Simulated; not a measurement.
**Cr3PdN: bonding charge in real space**

For Cr3PdN at its listed geometry, this session asks how the density differs from that of free atoms, which states sit where, how the density follows a moved atom, how the functional moves the density and where a hole goes.

Computed with an electronic-structure code (DFT PBE, scalar-relativistic, plane waves, PAW, unless a step's input says otherwise).

## 1. The structure to begin with

It takes space group Pm-3m (No. 221, cubic). Conventional cell: a = 3.840 Å, b = 3.840 Å, c = 3.840 Å, α = 90.00°, β = 90.00°, γ = 90.00°. Cr (site symmetry 4/mmm) has 2 N at 1.92 Å as nearest neighbours. Around Pd (site symmetry m-3m) lie 12 Cr at 2.72 Å. N (site symmetry m-3m) has 6 Cr at 1.92 Å as nearest neighbours.

Structure file:

```
CELL_PARAMETERS angstrom
3.83993 0.00000 0.00000
0.00000 3.83993 0.00000
0.00000 0.00000 3.83993
ATOMIC_POSITIONS crystal
Cr 0.50000 0.00000 0.50000
Cr 0.00000 0.50000 0.50000
Cr 0.50000 0.50000 0.00000
Pd 0.00000 0.00000 0.00000
N 0.50000 0.50000 0.50000
```

The structure comes from the Materials Project (structure only).

## 2. Self-consistent density

Contents of input.yaml:

```yaml
crystal:
  lattice:
    - [3.839933, 0.0, 0.0]
    - [0.0, 3.839933, 0.0]
    - [0.0, 0.0, 3.839933]
  atoms:
    - { symbol: Cr, position: [0.5, 0.0, 0.5] }
    - { symbol: Cr, position: [0.0, 0.5, 0.5] }
    - { symbol: Cr, position: [0.5, 0.5, 0.0] }
    - { symbol: Pd, position: [0.0, 0.0, 0.0] }
    - { symbol: "N", position: [0.5, 0.5, 0.5] }
basis:
  ecutwfc: 500
  fft_grid_basis: typed
kpoints:
  mp_grid: { grid: [8, 8, 8] }
hamiltonian:
  xc: pbe
scf:
  occupations: { method: gaussian, width: 0.05 }
output:
  forces: true
  stress: true
  eigenvalues: true
  bader: true
  write_density: true
  volumetric_format: npy
  elf: true
```

Run with:

```bash
> dft run input.yaml --threads 2 --pin off --max-ram 4096MiB --backend cpu --events-out ev --progress --plain --runs-dir out
```

Output, shortened:

```text
Warning: RAYON_NUM_THREADS=2 ignored (pool sized by the plan → 2); use --threads N
[...]
Pseudopotentials: kind: paw
Pseudopotential: Cr, paw, valence charge 14, recommended cutoff 420 eV (normal), Cr.paw
Pseudopotential: Pd, paw, valence charge 18, recommended cutoff 420 eV (normal), Pd.paw
Pseudopotential: N, paw, valence charge 5, recommended cutoff 420 eV (normal), N.paw
Functional definition: PBE
[...]
Crystal: 5 atoms, lattice volume = 56.620 Å³
Basis set: ecut = 500 eV, 1419 PW (Γ), exchange–correlation on 60×60×60 points (8 copies of the dense FFT grid, shifted against one another)
Bands: 39, of which v1, the nominal top of the filled ones, is band 33 counted from 1 (32 counted from 0)
Symmetry: 48 space group operations
Space group: Pm-3m (ITA 221), of the structure as read, at distance tolerance 3.8e-5 Å
k-points: 35 of 512
[...]
SCF iter   1: F=—  HF=-17491.010661 eV  |F-HF|=—  |Δ(HF+E_count)|=         —  Δρ=6.78e-3  dr2=1.14e-2  ethr=1.77e-3  ⟨swp⟩=4.5  Hψ=4225  notcnv=0
[...]
SCF iter   7: F=-17491.011566 eV  HF=-17491.011566 eV  |F-HF|=1.76e-8  |Δ(HF+E_count)|=   1.24e-9  Δρ=8.08e-6  dr2=2.84e-8  ethr=1.54e-10  ⟨swp⟩=6.9  Hψ=4595  notcnv=0
[...]
SCF converged after 7 iterations
Free energy (F): -17491.011566 eV
[...]
E sigma→0 (E₀):  -17491.007514 eV
Entropy (-TS):   -0.008103 eV (-1.621 meV/atom)
Fermi energy:    18.600993 eV
[...]
--- Forces (eV/Å), atoms counted from 1 ---
  atom   1  Cr     0.00000000    -0.00000000     0.00000000
  atom   2  Cr     0.00000000     0.00000000    -0.00000000
  atom   3  Cr    -0.00000000    -0.00000000    -0.00000000
  atom   4  Pd    -0.00000000    -0.00000000     0.00000000
  atom   5  N      0.00000000     0.00000000     0.00000000
[...]
--- Stress (GPa, compression-positive) ---
       -1.716863       0.000000       0.000000
        0.000000      -1.716863       0.000000
        0.000000       0.000000      -1.716863
  P = ⅓ Tr σ = -1.7169 GPa (-17.169 kbar)
--- Band table (eV; the first three rows and the last of 35) ---
[...]
--- Bader charges: 5 sites ---
  site symbol  charge [e]  shift [e]
     0     Cr      0.8653     0.0028
     1     Cr      0.8653     0.0028
     2     Cr      0.8653     0.0028
     3     Pd     -0.9521     0.0044
     4      N     -1.6438     0.0039
  estimated error of the sums over rays = 8.7e-4 e
```

Wall time 18 s (2 threads of Intel Xeon 6975P-C (Granite Rapids), shared host); peak memory 0.44 GiB.

## 3. Density, ELF and deformation density

Density in a lattice plane of the grid's cell (edges 3.84 and 3.84 Å, at 0.500 of the third edge), which holds Cr and N.

Values in e/Å³, 12 rows by 12 columns:
```
 0.17  0.18  0.21  0.41  2.07  8.02 13.33  8.02  2.07  0.41  0.21  0.18
 0.22  0.21  0.23  0.30  0.68  2.00  3.18  2.00  0.68  0.30  0.23  0.21
 0.51  0.41  0.30  0.30  0.42  0.65  0.82  0.65  0.42  0.30  0.30  0.41
 3.34  2.07  0.68  0.42  0.65  1.19  1.57  1.19  0.65  0.42  0.68  2.07
13.42  8.02  2.00  0.65  1.19  2.59  3.34  2.59  1.19  0.65  2.00  8.02
22.72 13.33  3.18  0.82  1.57  3.34  3.56  3.34  1.57  0.82  3.18 13.33
13.42  8.02  2.00  0.65  1.19  2.59  3.34  2.59  1.19  0.65  2.00  8.02
 3.34  2.07  0.68  0.42  0.65  1.19  1.57  1.19  0.65  0.42  0.68  2.07
 0.51  0.41  0.30  0.30  0.42  0.65  0.82  0.65  0.42  0.30  0.30  0.41
 0.22  0.21  0.23  0.30  0.68  2.00  3.18  2.00  0.68  0.30  0.23  0.21
 0.17  0.18  0.21  0.41  2.07  8.02 13.33  8.02  2.07  0.41  0.21  0.18
 0.16  0.17  0.22  0.51  3.34 13.42 22.72 13.42  3.34  0.51  0.22  0.17
```
Columns run along the first of these edges and rows up along the second, over one cell in 12 and 12 even steps from the bottom left corner. Atoms in the plane (fractional): Cr at (0.00, 0.50), Cr at (0.50, 0.00), N at (0.50, 0.50).

ELF in the same plane.

Ten even steps from '0' (0.00) to '9' (0.97):
```
233221135789998753112233
233322124678887642122333
222332212345654321223322
112222211122222111222221
111122222222222222222111
333211234556665543211233
665321246777777764212356
887531257876567875213578
998742257753135775224789
999742257741014775224799
998742257753135775224789
887531257876567875213578
665321246777777764212356
333211234556665543211233
111122222222222222222111
112222211122222111222221
222332212345654321223322
233322124678887642122333
233221135789998753112233
222221135899999853112222
```
Columns run along the first of these edges and rows up along the second, over one cell in 24 and 20 even steps from the bottom left corner. Atoms in the plane (fractional): Cr at (0.00, 0.50), Cr at (0.50, 0.00), N at (0.50, 0.50).

Both are smooth fields of the valence electrons: close to the nuclei they are not physical.

Maxima of ELF outside the ion cores: 0.80 in the shell around N, 0.6 Å from N.

The reference for the deformation density is the superposition of neutral spherical atoms (taken from a run stopped after its first cycle, not shown).

Deformation density: the crystal less neutral atoms. These are valence pseudo-densities (PAW): inside the atomic spheres they are not the true ones.

Deformation density in a lattice plane of the grid's cell (edges 3.84 and 3.84 Å, at 0.500 of the third edge), which holds Cr and N.

Ten even steps from '0' (-396 × 10⁻³ e/Å³) to '9' (169.24 × 10⁻³ e/Å³):
```
777777766532123566777777
777777766542124566777777
777777776532123567777777
777777776654345667777777
677777777777777777777777
666677788889998888777666
556666788999999988766665
444446789999999998764444
122225789998789998752222
011114799986568999741111
122225789998789998752222
444446789999999998764444
556666788999999988766665
666677788889998888777666
677777777777777777777777
777777776654345667777777
777777776532123567777777
777777766542124566777777
777777766532123566777777
777777665431013456677777
```
Columns run along the first of these edges and rows up along the second, over one cell in 24 and 20 even steps from the bottom left corner. Atoms in the plane (fractional): Cr at (0.00, 0.50), Cr at (0.50, 0.00), N at (0.50, 0.50).

- Cr–Pd (2.72 Å): Δρ is +0.05 e/Å³ at the midpoint.
- In all about 0.36 e an atom is rearranged against the free atoms.
- Bader charges: Cr +0.86, Pd −0.95 and N −1.64 e.

## 4. Energy-resolved densities and projections

The windows are set from the levels of the base run, in eV from its Fermi level.

input.yaml: that of step 2 with these lines changed.

```diff
@@ -20,9 +20,26 @@
   occupations: { method: gaussian, width: 0.05 }
+  n_extra_bands: 6
 output:
   forces: true
-  stress: true
+  stress: false
   eigenvalues: true
-  bader: true
-  write_density: true
+  bader: false
+  write_density: false
   volumetric_format: npy
-  elf: true
+  band_densities:
+    - { e_range: [-0.25, 0.25] }
+    - { e_range: [-1.2, 0.0] }
+    - { e_range: [-8.15, -5.42] }
+    - { e_range: [-5.42, -2.71] }
+    - { e_range: [-17.5, -15.4] }
+  dos:
+    e_range: [-30, 8]
+    de: 0.02
+    method: { smearing: { sigma: 0.03, scheme: gaussian } }
+    projected: { site_lists: { Cr: [Cr], "N": ["N"], Pd: [Pd] } }
+checkpoint:
+  read: start.run
+  write: ck
+  compress: false
+  write_wavefunctions: false
+  write_every: 100000
```

Run with:

```bash
> dft run input.yaml --threads 2 --pin off --max-ram 4096MiB --backend cpu --events-out ev --progress --plain --runs-dir out
```

Output, shortened:

```text
Warning: RAYON_NUM_THREADS=2 ignored (pool sized by the plan → 2); use --threads N
scf.n_extra_bands = 6 over 33 filled bands (N_el = 65.0): the run solves 39 bands
[...]
Pseudopotentials: kind: paw
Pseudopotential: Cr, paw, valence charge 14, recommended cutoff 420 eV (normal), Cr.paw
Pseudopotential: Pd, paw, valence charge 18, recommended cutoff 420 eV (normal), Pd.paw
Pseudopotential: N, paw, valence charge 5, recommended cutoff 420 eV (normal), N.paw
Functional definition: PBE
[...]
Crystal: 5 atoms, lattice volume = 56.620 Å³
Basis set: ecut = 500 eV, 1419 PW (Γ), exchange–correlation on 60×60×60 points (8 copies of the dense FFT grid, shifted against one another)
Bands: 39, of which v1, the nominal top of the filled ones, is band 33 counted from 1 (32 counted from 0)
Symmetry: 48 space group operations
Space group: Pm-3m (ITA 221), of the structure as read, at distance tolerance 3.8e-5 Å
[...]
E sigma→0 (E₀):  -17491.007514 eV
Entropy (-TS):   -0.008103 eV (-1.621 meV/atom)
Fermi energy:    18.601029 eV
[...]
--- Forces (eV/Å), atoms counted from 1 ---
  atom   1  Cr     0.00000000    -0.00000000     0.00000000
  atom   2  Cr     0.00000000    -0.00000000     0.00000000
  atom   3  Cr     0.00000000     0.00000000    -0.00000000
  atom   4  Pd     0.00000000    -0.00000000     0.00000000
  atom   5  N     -0.00000000     0.00000000    -0.00000000
[...]
--- Band table (eV; the first three rows and the last of 35) ---
[...]
--- Band densities, each state counted as filled ---
  window                                       electrons  max residual (eV)  cut levels
  e_range: [-0.25, 0.25]                        3.660156             4.4e-4           0
  e_range: [-1.2, 0]                            6.625000             4.0e-6           0
  e_range: [-8.15, -5.42]                       5.710938             2.2e-6           0
  e_range: [-5.42, -2.71]                      12.277344             2.3e-6           0
  e_range: [-17.5, -15.4]                       2.000000             2.0e-6           0
```

It took 1.4 s on 2 threads of Intel Xeon 6975P-C (Granite Rapids), shared host; peak memory 0.42 GiB.

| window (eV from the Fermi level) | what it holds | electrons a cell | main Löwdin character |
| --- | --- | --- | --- |
| −17.5 to −15.4 eV | a separate group of bands (semicore or deep states) | 2.00 | N 2s (70 %), Cr 3d (15 %) and Cr 4s (15 %) |
| −8.2 to −5.4 eV | the lower third of the occupied valence band | 5.71 | N 2p (60 %), Cr 3d (25 %) and Cr 4s (10 %) |
| −5.4 to −2.7 eV | the middle third of the occupied valence band | 12.28 | Pd 4d (60 %) and Cr 3d (25 %) |
| −1.2 to 0.0 eV | the filled states just under the Fermi level | 6.62 | Cr 3d (85 %) and Pd 4d (10 %) |
| −0.25 to +0.25 eV | the states at the Fermi level | 3.66 | Cr 3d (85 %) |

Density of the states at the Fermi level, scaled to one electron a cell, in a lattice plane of the grid's cell (edges 3.84 and 3.84 Å, at 0.500 of the third edge), which holds Cr and N.

Ten even steps from ' ' (0.86 × 10⁻³ per Å³) to '@' (435.55 × 10⁻³ per Å³):
```
                ..::==**##**==::..              
                ....::--==--::....              
                    ..........                  
                                                
                                                
..                                              
::::..                                      ..::
====::..                                  ..::==
%%**==::..                              ..::==**
@@%%++::..                              ..::++%%
%%**==::..                              ..::==**
====::..                                  ..::==
::::..                                      ..::
..                                              
                                                
                                                
                    ..........                  
                ....::--==--::....              
                ..::==**##**==::..              
                ..--++%%@@%%++--..              
```
Columns run along the first of these edges and rows up along the second, over one cell in 24 and 20 even steps from the bottom left corner. Atoms in the plane (fractional): Cr at (0.00, 0.50), Cr at (0.50, 0.00), N at (0.50, 0.50).

Löwdin projections on the PAW files' atomic orbitals give Cr 3d (85 %). In space (atomic cells sized by Bader volumes) the density divides as Cr about 85 %, Pd about 15 % and N little. It nearly vanishes midway along Cr–Pd contacts. 

## 5. Moving Pd4 by 0.10 Å

The shift is (0.000, 0.000, 0.100) Å; all periodic copies of the atom move with it.

input.yaml: that of step 2 with these lines changed.

```diff
@@ -9,3 +9,3 @@
     - { symbol: Cr, position: [0.5, 0.5, 0.0] }
-    - { symbol: Pd, position: [0.0, 0.0, 0.0] }
+    - { symbol: Pd, position: [0.0, 0.0, 0.026042121] }
     - { symbol: "N", position: [0.5, 0.5, 0.5] }
@@ -27,2 +27 @@
   volumetric_format: npy
-  elf: true
```

Run with:

```bash
> dft run input.yaml --threads 2 --pin off --max-ram 4096MiB --backend cpu --events-out ev --progress --plain --runs-dir out
```

Output, shortened:

```text
Warning: RAYON_NUM_THREADS=2 ignored (pool sized by the plan → 2); use --threads N
[...]
Pseudopotentials: kind: paw
Pseudopotential: Cr, paw, valence charge 14, recommended cutoff 420 eV (normal), Cr.paw
Pseudopotential: Pd, paw, valence charge 18, recommended cutoff 420 eV (normal), Pd.paw
Pseudopotential: N, paw, valence charge 5, recommended cutoff 420 eV (normal), N.paw
Functional definition: PBE
[...]
Crystal: 5 atoms, lattice volume = 56.620 Å³
Basis set: ecut = 500 eV, 1419 PW (Γ), exchange–correlation on 60×60×60 points (8 copies of the dense FFT grid, shifted against one another)
Bands: 39, of which v1, the nominal top of the filled ones, is band 33 counted from 1 (32 counted from 0)
Symmetry: 8 space group operations
Space group: P4mm (ITA 99), of the structure as read, at distance tolerance 3.8e-5 Å
k-points: 75 of 512 (time reversal used)
[...]
SCF converged after 7 iterations
Free energy (F): -17490.974620 eV
[...]
E sigma→0 (E₀):  -17490.970697 eV
Entropy (-TS):   -0.007846 eV (-1.569 meV/atom)
Fermi energy:    18.602981 eV
[...]
--- Forces (eV/Å), atoms counted from 1 ---
  atom   1  Cr     0.00000000     0.00000000     0.33743984
  atom   2  Cr    -0.00000000     0.00000000     0.33743984
  atom   3  Cr     0.00000000     0.00000000     0.04247401
  atom   4  Pd     0.00000000     0.00000000    -0.74698819
  atom   5  N     -0.00000000     0.00000000     0.02963399
[...]
--- Stress (GPa, compression-positive) ---
       -1.330775       0.000000       0.000000
        0.000000      -1.330775       0.000000
        0.000000       0.000000      -1.248211
  P = ⅓ Tr σ = -1.3033 GPa (-13.033 kbar)
--- Band table (eV; the first three rows and the last of 75) ---
[...]
--- Bader charges: 5 sites ---
  site symbol  charge [e]  shift [e]
     0     Cr      0.8657     0.0025
     1     Cr      0.8657     0.0025
     2     Cr      0.8617     0.0028
     3     Pd     -0.9492     0.0039
     4      N     -1.6440     0.0039
  estimated error of the sums over rays = 5.7e-4 e
```

Wall time 20 s (2 threads of Intel Xeon 6975P-C (Granite Rapids), shared host); peak memory 0.45 GiB.

Change of the density less the rigid motion of the neutral atom's own density.

About 0.12 e is rearranged in the cell. The largest gain outside the cores, 0.05 e/Å³, lies at the edge of the Pd core regions, and the largest loss, 0.04 e/Å³, at the edge of the Pd core regions.

The force on it changes by 0.75 eV/Å along the move, against it: a stiffness of about 7.5 eV/Å² for this sublattice shift.

[end of part 1 of 2]
